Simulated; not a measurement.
# Ca7W: a trial structure relaxed, part 3 of 3

Aim: relax a trial structure of Ca7W and see where it ends.

DFT PBE, scalar-relativistic, plane waves, PAW.

## (4) Final relaxation

The end of the coarse run is made exact in the group found at a tolerance of 0.06 Å and reduced to its primitive cell.

input.yaml

```yaml
crystal:
  lattice:
    - [7.3949584078, 0.0, 0.0]
    - [-3.6974792039, 6.4042218411, 0.0]
    - [0.0, 0.0, 5.7519878233]
  atoms:
    - { symbol: Ca, position: [0.9998510383, 0.4999255191, 0.0] }
    - { symbol: Ca, position: [0.5000744809, 0.0001489617, 0.0] }
    - { symbol: Ca, position: [0.5000744809, 0.4999255191, 0.0] }
    - { symbol: Ca, position: [0.1502583344, 0.8497416656, 0.5] }
    - { symbol: Ca, position: [0.1502583344, 0.3005166689, 0.5] }
    - { symbol: Ca, position: [0.6994833311, 0.8497416656, 0.5] }
    - { symbol: Ca, position: [0.6666666667, 0.3333333333, 0.5] }
    - { symbol: W, position: [0.0, 0.0, 0.0] }
basis:
  ecutwfc: 420
kpoints:
  mp_grid: { grid: [6, 6, 8] }
hamiltonian:
  xc: pbe
scf:
  occupations: { method: gaussian, width: 0.1 }
output:
  forces: true
  stress: true
  eigenvalues: true
relax:
  adjacent_minimum: "off"
  f_tol: 0.01
  max_steps: 80
  cell: { stress_tol: 0.05 }
```

Run with:

```
$ dft run input.yaml --threads 1 --pin off --max-ram 2560MiB --backend cpu --events-out ev --progress --plain --runs-dir out
```

Log:

```text
Warning: RAYON_NUM_THREADS=1 ignored (pool sized by the plan → 1); use --threads N
Engine: dft, x86_64-unknown-linux-gnu
Pseudopotentials: kind: paw
Pseudopotential: Ca, paw, valence charge 10, recommended cutoff 420 eV (normal), Ca.paw
Pseudopotential: W, paw, valence charge 14, recommended cutoff 420 eV (normal), W.paw
Functional definition: PBE
  parameter kappa = 0.804
  parameter beta = 0.06672455060314922
  exchange = pbe_x(kappa = kappa, mu = beta*pi^2/3)
  correlation = pbe_c(beta = beta)
Crystal: 8 atoms, lattice volume = 272.408 Å³
Basis set: ecut = 420 eV, 5371 PW (Γ), exchange–correlation on 100×100×80 points (8 copies of the dense FFT grid, shifted against one another)
Bands: 51, of which v1, the nominal top of the filled ones, is band 42 counted from 1 (41 counted from 0)
Symmetry: 12 space group operations
Space group: P-6m2 (ITA 187), of the structure as read, at distance tolerance 6.5e-5 Å
k-points: 35 of 288 (time reversal used)
Non-local potential: Ca, projectors of the file, l = 0: 3, l = 1: 2, l = 2: 2
Non-local potential: W, projectors of the file, l = 0: 3, l = 1: 2, l = 2: 2, l = 3: 1
PAW form: soft (Blöchl's): semilocal exchange-correlation on the pseudo side does not see the compensation charge
PAW one-centre angular grid: Ca, 110 points (default); XC on 64 Gauss nodes
PAW one-centre angular grid: W, 590 points (default); XC on 64 Gauss nodes
Initial density: superposition of atomic densities (neutral atoms: chi_scale 0, normalization atom), corrected by the library's trained network
Initial wavefunctions: pseudopotential atomic-orbital guess
Functional: x = pbe(κ = 0.804, μ = 0.2195149727645171), c = pbe(β = 0.06672455060314922)
SCF iter   1: F=—  HF=-23098.472018 eV  |F-HF|=—  |Δ(HF+E_count)|=         —  Δρ=3.70e-3  dr2=7.15e-2  ethr=1.77e-3  ⟨swp⟩=12.2  Hψ=9537  notcnv=0
preconditioner: auto → Kerker (q_TF=auto, 2.243 Å⁻¹)  [metal: Δε(μ)=0.048 eV  Ē_g=2.057 eV  σ=0.100 eV  W_gap=0.26  n_scr=46 (ndim 8)  ℏωp=10.1 eV  f_vac=0.000  D(μ)=7.59/eV (n_scr^D=58)]
SCF iter   2: F=—  HF=-23098.473678 eV  |F-HF|=—  |Δ(HF+E_count)|=   1.66e-3  Δρ=2.19e-3  dr2=1.66e-2  ethr=8.51e-5  ⟨swp⟩=1.5  Hψ=2103  notcnv=0
SCF iter   3: F=—  HF=-23098.472647 eV  |F-HF|=—  |Δ(HF+E_count)|=   1.03e-3  Δρ=7.39e-4  dr2=3.42e-3  ethr=1.98e-5  ⟨swp⟩=1.8  Hψ=1834  notcnv=0
SCF iter   4: F=—  HF=-23098.472334 eV  |F-HF|=—  |Δ(HF+E_count)|=   3.13e-4  Δρ=1.71e-4  dr2=8.39e-5  ethr=4.07e-6  ⟨swp⟩=2.0  Hψ=1985  notcnv=0
SCF iter   5: F=—  HF=-23098.472138 eV  |F-HF|=—  |Δ(HF+E_count)|=   1.96e-4  Δρ=3.81e-5  dr2=5.88e-6  ethr=9.99e-8  ⟨swp⟩=2.6  Hψ=2607  notcnv=0
SCF iter   6: F=—  HF=-23098.472137 eV  |F-HF|=—  |Δ(HF+E_count)|=   4.48e-7  Δρ=1.11e-5  dr2=6.74e-7  ethr=7.00e-9  ⟨swp⟩=2.0  Hψ=2733  notcnv=0
SCF iter   7: F=-23098.472137 eV  HF=-23098.472137 eV  |F-HF|=2.61e-8  |Δ(HF+E_count)|=   5.10e-8  Δρ=3.01e-6  dr2=4.34e-8  ethr=1.19e-10  ⟨swp⟩=12.1  Hψ=7392  notcnv=0
SCF 1 converged in 7 iterations: F = -23098.472137 eV  dr2 = 4.34e-8
relax step   1: F+E_penalty+E_count = -23098.47213723 eV  Δ(F+E_penalty+E_count) = +0.000e0 eV  max|allowed force component| = 6.992e-3 eV/Å  Δτ_max = 0.0000 Å  P = +0.055 GPa  Ω = 272.408 Å³  (7 SCF iters, dr2 threshold 1.00e-7 eV, accepted)
Crystal: 8 atoms, lattice volume = 272.833 Å³
Initial density: handed on by an earlier stage of this run
Initial wavefunctions: those handed on with the density
iter 1 solved again at ethr=5.95e-7 eV; its pass at ethr=3.10e-3 eV (dr2=4.99e-4 eV) is discarded
SCF iter   1: F=—  HF=-23098.472496 eV  |F-HF|=—  |Δ(HF+E_count)|=         —  Δρ=2.37e-4  dr2=6.05e-4  ethr=5.95e-7  ⟨swp⟩=3.0  Hψ=7683  notcnv=0
preconditioner: auto → Kerker (q_TF=auto, 2.242 Å⁻¹)  [metal: Δε(μ)=0.020 eV  Ē_g=2.051 eV  σ=0.100 eV  W_gap=0.11  n_scr=46 (ndim 8)  ℏωp=10.1 eV  f_vac=0.000  D(μ)=7.98/eV (n_scr^D=58)]
SCF iter   2: F=—  HF=-23098.472453 eV  |F-HF|=—  |Δ(HF+E_count)|=   4.30e-5  Δρ=6.40e-5  dr2=3.26e-5  ethr=5.95e-7  ⟨swp⟩=1.9  Hψ=1879  notcnv=0
SCF iter   3: F=—  HF=-23098.472413 eV  |F-HF|=—  |Δ(HF+E_count)|=   3.95e-5  Δρ=2.27e-5  dr2=4.80e-6  ethr=3.88e-8  ⟨swp⟩=2.0  Hψ=1953  notcnv=0
SCF iter   4: F=—  HF=-23098.472241 eV  |F-HF|=—  |Δ(HF+E_count)|=   1.72e-4  Δρ=9.78e-6  dr2=8.60e-7  ethr=5.72e-9  ⟨swp⟩=2.0  Hψ=2153  notcnv=0
SCF iter   5: F=—  HF=-23098.472241 eV  |F-HF|=—  |Δ(HF+E_count)|=   7.60e-8  Δρ=1.78e-6  dr2=2.68e-8  ethr=1.02e-9  ⟨swp⟩=2.1  Hψ=2359  notcnv=0
SCF iter   6: F=-23098.472241 eV  HF=-23098.472241 eV  |F-HF|=8.29e-10  |Δ(HF+E_count)|=   5.38e-9  Δρ=6.98e-7  dr2=2.09e-9  ethr=1.55e-11  ⟨swp⟩=4.7  Hψ=5268  notcnv=0
SCF 2 converged in 6 iterations: F = -23098.472241 eV  dr2 = 2.09e-9
relax step   2: F+E_penalty+E_count = -23098.47224141 eV  Δ(F+E_penalty+E_count) = -1.042e-4 eV  max|allowed force component| = 3.380e-3 eV/Å  Δτ_max = 0.0010 Å  P = +0.015 GPa  Ω = 272.833 Å³  energy of the carried Pulay correction = -2.147e-5 eV  (6 SCF iters, dr2 threshold 1.30e-8 eV, accepted)
Initial wavefunctions: pseudopotential atomic-orbital guess (no wavefunctions were taken with the density)
iter 1 solved again at ethr=5.81e-6 eV; its pass at ethr=3.10e-3 eV (dr2=4.88e-3 eV) is discarded
SCF iter   1: F=—  HF=-23098.472460 eV  |F-HF|=—  |Δ(HF+E_count)|=         —  Δρ=7.94e-6  dr2=2.52e-8  ethr=5.81e-6  ⟨swp⟩=3.2  Hψ=13605  notcnv=0
eigensolver tolerance schedule: the retry pair's looser diagonalisation over-reported the residual by 193330.22 of it (diagonalisation noise at an unbounded share of the residual, at the tolerance the schedule requests for it); recorded, not acted on — ethr = c·dr2/N_el stays at c = 1.0e-1
preconditioner: auto → Kerker (q_TF=auto, 2.242 Å⁻¹)  [metal: Δε(μ)=0.021 eV  Ē_g=2.050 eV  σ=0.100 eV  W_gap=0.12  n_scr=46 (ndim 8)  ℏωp=10.1 eV  f_vac=0.000  D(μ)=7.99/eV (n_scr^D=58)]
SCF iter   2: F=—  HF=-23098.472265 eV  |F-HF|=—  |Δ(HF+E_count)|=   1.95e-4  Δρ=4.08e-6  dr2=6.16e-9  ethr=3.00e-11  ⟨swp⟩=4.2  Hψ=4205  notcnv=0
SCF iter   3: F=—  HF=-23098.472265 eV  |F-HF|=—  |Δ(HF+E_count)|=   1.96e-7  Δρ=2.09e-6  dr2=1.09e-9  ethr=7.33e-12  ⟨swp⟩=1.3  Hψ=1794  notcnv=0
iter 4 did not close the SCF: its close was put off for the readings that it lacked (scf_convergence_deferred on its scf_iter line)
SCF iter   4: F=-23098.472265 eV  HF=-23098.472265 eV  |F-HF|=7.28e-12  |Δ(HF+E_count)|=   6.93e-8  Δρ=1.08e-7  dr2=5.93e-11  ethr=1.29e-12  ⟨swp⟩=2.0  Hψ=2137  notcnv=0
iter 5 did not close the SCF: its close was put off for the readings that it lacked (scf_convergence_deferred on its scf_iter line)
SCF iter   5: F=-23098.472265 eV  HF=-23098.472265 eV  |F-HF|=0.00e0  |Δ(HF+E_count)|=  7.28e-12  Δρ=5.72e-8  dr2=1.40e-11  ethr=1.00e-12  ⟨swp⟩=1.0  Hψ=1785  notcnv=0
iter 6 did not close the SCF: its close was put off for the readings that it lacked (scf_convergence_deferred on its scf_iter line)
SCF iter   6: F=-23098.472265 eV  HF=-23098.472265 eV  |F-HF|=1.46e-11  |Δ(HF+E_count)|=  7.28e-12  Δρ=1.63e-8  dr2=1.34e-12  ethr=1.00e-12  ⟨swp⟩=1.0  Hψ=1785  notcnv=0
iter 7 did not close the SCF: its close was put off for the readings that it lacked (scf_convergence_deferred on its scf_iter line)
SCF iter   7: F=-23098.472265 eV  HF=-23098.472265 eV  |F-HF|=7.28e-12  |Δ(HF+E_count)|=  7.28e-12  Δρ=6.66e-9  dr2=3.86e-13  ethr=1.00e-12  ⟨swp⟩=1.0  Hψ=1785  notcnv=0
SCF iter   8: F=-23098.472265 eV  HF=-23098.472265 eV  |F-HF|=7.28e-12  |Δ(HF+E_count)|=    0.00e0  Δρ=2.06e-9  dr2=1.51e-14  ethr=1.00e-12  ⟨swp⟩=3.5  Hψ=4303  notcnv=0
SCF 3 converged in 8 iterations: F = -23098.472265 eV  dr2 = 1.51e-14
relax step   3: F+E_penalty+E_count = -23098.47226547 eV  Δ(F+E_penalty+E_count) = -2.406e-5 eV  max|allowed force component| = 3.369e-3 eV/Å  Δτ_max = 0.0000 Å  P = +0.015 GPa  Ω = 272.833 Å³  stress off target by 1.81e-2 GPa  SCF on the basis re-selected at this cell (its energy is not comparable with the rows above)  (8 SCF iters)
basis re-selected at this cell: Δ(F+E_penalty+E_count) = -2.406e-5 eV, ΔP = +0.000 GPa vs the last step (what re-selecting the basis moved, of the pressure what is left beyond the Pulay correction that the steps carried, after the strain that the cell walked since its last selection, with what the two solves' SCF thresholds leave and, on support functions, any second-order correction that the steps lacked; it is no measure of the basis error at this ecutwfc). This SCF's stress stands 1.81e-2 GPa from its target on what of the cell is left free (relax.cell.stress_tol is 5.00e-2 GPa) and its largest allowed force component is 3.37e-3 eV/Å (relax.f_tol is 1.00e-2 eV/Å): within both
SCF converged after 8 iterations
Free energy (F): -23098.472265 eV
Harris-Foulkes:  -23098.472265 eV  (|F-HF|=7.28e-12)
Internal energy: -23098.432312 eV  (E = F + TS)
E sigma→0 (E₀):  -23098.452289 eV
Entropy (-TS):   -0.039953 eV (-4.994 meV/atom)
Fermi energy:    6.708951 eV
--- Per-component energies (eV) ---
  E_band       = -1358.655516
  E_kinetic    = 2381.974162
  E_local      = -6801.135971  (includes V_loc(G=0)·N_el)
  E_nonlocal   = 451.917925
  E_hartree    = 2304.645838
  E_xc         = -1217.292284
  E_vxc        = -1423.439655  (∫ρ·V_xc dr)
  E_paw        = -14571.199996  (= ΣΔE_a)
  E_vpaw       = -577.263546  (= ΣTr[D̂ρ^β])
  E_aug_tail   = -0.000104  (compensation charges beyond the density's cutoff)
  E_ewald      = -5647.341882
  E_smearing   = -0.039953  (= −TS)
  E_closure    = -0.000000  (closes the sum)
  Σ components = -23098.472265   (vs F -23098.472265, Δ=0.00e0)
--- Forces (eV/Å), atoms counted from 1 ---
  atom   1  Ca    -0.00010041    -0.00005797     0.00000000
  atom   2  Ca     0.00000000     0.00011594     0.00000000
  atom   3  Ca     0.00010041    -0.00005797     0.00000000
  atom   4  Ca    -0.00291734     0.00168433     0.00000000
  atom   5  Ca    -0.00000000    -0.00336865     0.00000000
  atom   6  Ca     0.00291734     0.00168433     0.00000000
  atom   7  Ca     0.00000000     0.00000000     0.00000000
  atom   8  W      0.00000000     0.00000000     0.00000000
  max |Σ_I F_I| component: 1.45e-18 eV/Å
--- Stress (GPa, compression-positive) ---
        0.018150       0.000000       0.000000
        0.000000       0.018150       0.000000
        0.000000       0.000000       0.009338
  P = ⅓ Tr σ = 0.0152 GPa (0.152 kbar)
--- Band table (eV; the first three rows and the last of 35) ---
  k-point 0: bands = ["-66.9014", "-35.0124", "-34.7884", "-34.7743", "-34.7743", "-34.5852", "-34.5585", "-34.5585", "-31.1064", "-31.1064", "-31.0198", "-16.0837", "-16.0608", "-16.0608", "-15.9343", "-15.8504", "-15.8504", "-15.8437", "-15.7993", "-15.7993", "-15.7659", "-15.7085", "-15.7085", "-15.6717", "-15.6660", "-15.6660", "-15.5536", "-15.5385", "-15.5247", "-15.5247", "-15.5093", "-15.5093", "2.2171", "4.8969", "5.5093", "5.5093", "5.5204", "6.0775", "6.0775", "6.0795", "6.2694", "6.2694", "6.5953", "6.7485", "6.7485", "6.9775", "7.2210", "7.9639", "7.9639", "8.3281", "8.4173"]
  k-point 1: bands = ["-66.9014", "-35.0123", "-34.7884", "-34.7743", "-34.7743", "-34.5853", "-34.5585", "-34.5585", "-31.1064", "-31.1064", "-31.0198", "-16.0835", "-16.0635", "-16.0635", "-15.9310", "-15.8485", "-15.8485", "-15.8477", "-15.8006", "-15.8006", "-15.7625", "-15.7080", "-15.7080", "-15.6701", "-15.6660", "-15.6660", "-15.5553", "-15.5419", "-15.5230", "-15.5230", "-15.5093", "-15.5093", "2.3021", "4.8878", "5.3880", "5.5200", "5.5200", "5.9897", "5.9897", "6.0595", "6.3990", "6.3990", "6.5611", "6.7857", "6.7857", "7.0070", "7.3265", "7.9494", "7.9494", "8.2071", "8.3768"]
  k-point 2: bands = ["-66.9014", "-35.0121", "-34.7885", "-34.7742", "-34.7742", "-34.5856", "-34.5585", "-34.5585", "-31.1064", "-31.1064", "-31.0197", "-16.0832", "-16.0695", "-16.0695", "-15.9211", "-15.8574", "-15.8439", "-15.8439", "-15.8041", "-15.8041", "-15.7562", "-15.7077", "-15.7077", "-15.6659", "-15.6651", "-15.6651", "-15.5596", "-15.5502", "-15.5190", "-15.5190", "-15.5094", "-15.5094", "2.5508", "4.6711", "5.2240", "5.5528", "5.5528", "5.8764", "5.8764", "6.0249", "6.5749", "6.6229", "6.6229", "6.8788", "6.8788", "7.0499", "7.4952", "7.9139", "7.9139", "8.0258", "8.2562"]
  k-point 34: bands = ["-66.9014", "-35.0116", "-34.7814", "-34.7814", "-34.7742", "-34.5841", "-34.5607", "-34.5585", "-31.1064", "-31.1064", "-31.0195", "-16.0714", "-16.0619", "-16.0615", "-15.8731", "-15.8609", "-15.8475", "-15.8411", "-15.8290", "-15.7801", "-15.7448", "-15.7338", "-15.7064", "-15.6883", "-15.6717", "-15.6673", "-15.5668", "-15.5378", "-15.5366", "-15.5303", "-15.5204", "-15.5092", "3.9440", "4.7514", "4.8794", "4.9036", "4.9500", "4.9517", "6.3664", "6.4191", "6.4878", "6.5793", "6.6318", "7.3470", "7.4215", "7.4783", "7.5808", "7.5826", "7.7402", "7.7455", "8.2987"]
--- Relaxed structure (2 steps of the walk, 2 accepted, 1 SCFs on fresh bases) ---
  F+E_penalty+E_count = -23098.47226547 eV   max|allowed force component| = 3.369e-3 eV/Å   (the final SCF, on the basis selected at the relaxed cell)
  cell:  # Å, volume = 272.8332 Å³
    - [7.400726711297024, 0.0, 0.0]
    - [-3.700363355648512, 6.409217338449286, 0.0]
    - [0.0, 0.0, 5.751987222948546]
  atoms:
    - { symbol: Ca, position: [0.9998895693387007, 0.49994478466935033, 0.0] }
    - { symbol: Ca, position: [0.5000552153306497, 0.00011043066129935295, 0.0] }
    - { symbol: Ca, position: [0.5000552153306497, 0.49994478466935033, 0.0] }
    - { symbol: Ca, position: [0.15033328629117199, 0.8496667137088278, 0.5] }
    - { symbol: Ca, position: [0.1503332862911721, 0.30066657258234425, 0.5] }
    - { symbol: Ca, position: [0.6993334274176559, 0.8496667137088278, 0.5] }
    - { symbol: Ca, position: [0.6666666666666667, 0.33333333333333337, 0.5] }
    - { symbol: W, position: [-6.21792512703347e-18, -4.517509049330291e-19, 0.0] }
```

Run time: 80 s. Hardware: 1 thread of Intel Xeon Platinum 8375C at 2.90GHz (Ice Lake), shared host; peak memory 0.72 GiB.

The steps of the relaxation:

| step | energy from step 1 (eV/cell) | largest force component (eV/Å) | pressure (GPa) | volume (Å³) |
| --- | --- | --- | --- | --- |
| 1 | 0.0000 | 0.0070 | 0.05 | 272.41 |
| 2 | -0.0001 | 0.0034 | 0.02 | 272.83 |
| 3 | -0.0001 | 0.0034 | 0.02 | 272.83 |

Step 1 is the start. Step 3 repeats the geometry before it on a plane-wave basis chosen anew for that cell, so its energy need not be comparable with the rows above.

|  | before | after | change |
| --- | --- | --- | --- |
| a (Å) | 7.395 | 7.401 | +0.1 % |
| b (Å) | 7.395 | 7.401 | +0.1 % |
| c (Å) | 5.752 | 5.752 | 0.0 % |
| volume (Å³/atom) | 34.05 | 34.10 | +0.2 % |
| shortest distance (Å) | 3.333 | 3.338 | +0.1 % |
| space group (0.01 Å) | P-6m2 | P-6m2 | same |

The run keeps the 12 symmetry operations of the start, so it could not have lowered the symmetry.

## (5) Variant: mp_grid.grid [8, 8, 10]

input.yaml

```yaml
crystal:
  lattice:
    - [7.4007267113, 0.0, 0.0]
    - [-3.7003633556, 6.4092173384, 0.0]
    - [0.0, 0.0, 5.7519872229]
  atoms:
    - { symbol: Ca, position: [0.9998895693, 0.4999447847, 0.0] }
    - { symbol: Ca, position: [0.5000552153, 0.0001104307, 0.0] }
    - { symbol: Ca, position: [0.5000552153, 0.4999447847, 0.0] }
    - { symbol: Ca, position: [0.1503332863, 0.8496667137, 0.5] }
    - { symbol: Ca, position: [0.1503332863, 0.3006665726, 0.5] }
    - { symbol: Ca, position: [0.6993334274, 0.8496667137, 0.5] }
    - { symbol: Ca, position: [0.6666666667, 0.3333333333, 0.5] }
    - { symbol: W, position: [0.0, 0.0, 0.0] }
basis:
  ecutwfc: 420
kpoints:
  mp_grid: { grid: [8, 8, 10] }
hamiltonian:
  xc: pbe
scf:
  occupations: { method: gaussian, width: 0.1 }
output:
  forces: true
  eigenvalues: true
  stress: true
```

Run with:

```
$ dft run input.yaml --threads 1 --pin off --max-ram 2560MiB --backend cpu --events-out ev --progress --plain --runs-dir out
```

Log (excerpt; [...] marks lines left out):

```text
Warning: RAYON_NUM_THREADS=1 ignored (pool sized by the plan → 1); use --threads N
[...]
Pseudopotentials: kind: paw
Pseudopotential: Ca, paw, valence charge 10, recommended cutoff 420 eV (normal), Ca.paw
Pseudopotential: W, paw, valence charge 14, recommended cutoff 420 eV (normal), W.paw
Functional definition: PBE
[...]
Crystal: 8 atoms, lattice volume = 272.833 Å³
[...]
  atom   5  Ca    -0.00000000    -0.00241047     0.00000000
  atom   6  Ca     0.00208753     0.00120523     0.00000000
  atom   7  Ca     0.00000000     0.00000000     0.00000000
  atom   8  W     -0.00000000    -0.00000000     0.00000000
[...]
--- Stress (GPa, compression-positive) ---
        0.024894       0.000000       0.000000
       -0.000000       0.024894       0.000000
        0.000000       0.000000       0.003883
  P = ⅓ Tr σ = 0.0179 GPa (0.179 kbar)
--- Band table (eV; the first three rows and the last of 60) ---
[...]
```

Wall time 39 s (1 thread of Intel Xeon Platinum 8375C at 2.90GHz (Ice Lake), shared host); peak memory 0.86 GiB.

| run | ending | energy change | pressure (GPa) | gap (eV) | force (eV/Å) | cycles | time |
| --- | --- | --- | --- | --- | --- | --- | --- |
| step 4 | converged | 0 | 0.0 | 0.00 | 0.00 | - | 80 s |
| variant | converged | +0.1 meV/atom | 0.0 | 0.00 | 0.00 | 7 | 39 s |

Changing the k-point mesh leaves the energy as it was (+0.1 meV/atom).

## (6) Results

What follows sums up all 3 parts. Changes of volume or cell count from the first structure of part 1.

```
                              quantity                                                                       value
symmetry at the end (tolerance 0.05 Å)                                                 space group P-6m2 (No. 187)
                     conventional cell  a = 7.401 Å, b = 7.401 Å, c = 5.752 Å, α = 90.00°, β = 90.00°, γ = 120.00°
                                volume                                                               34.10 Å³/atom
              energy over the elements                                                               +0.55 eV/atom
                       gap on the mesh                                                                none (metal)
```

In words: The space group P-6m2 (No. 187) is kept, and the volume per atom grows by 14.8 % from the first guess. The formation energy is positive, so the separate elements lie lower. No finished test with a distortion of lower symmetry is shown, so the end may be a saddle point. The runs treat W without spin-orbit coupling.
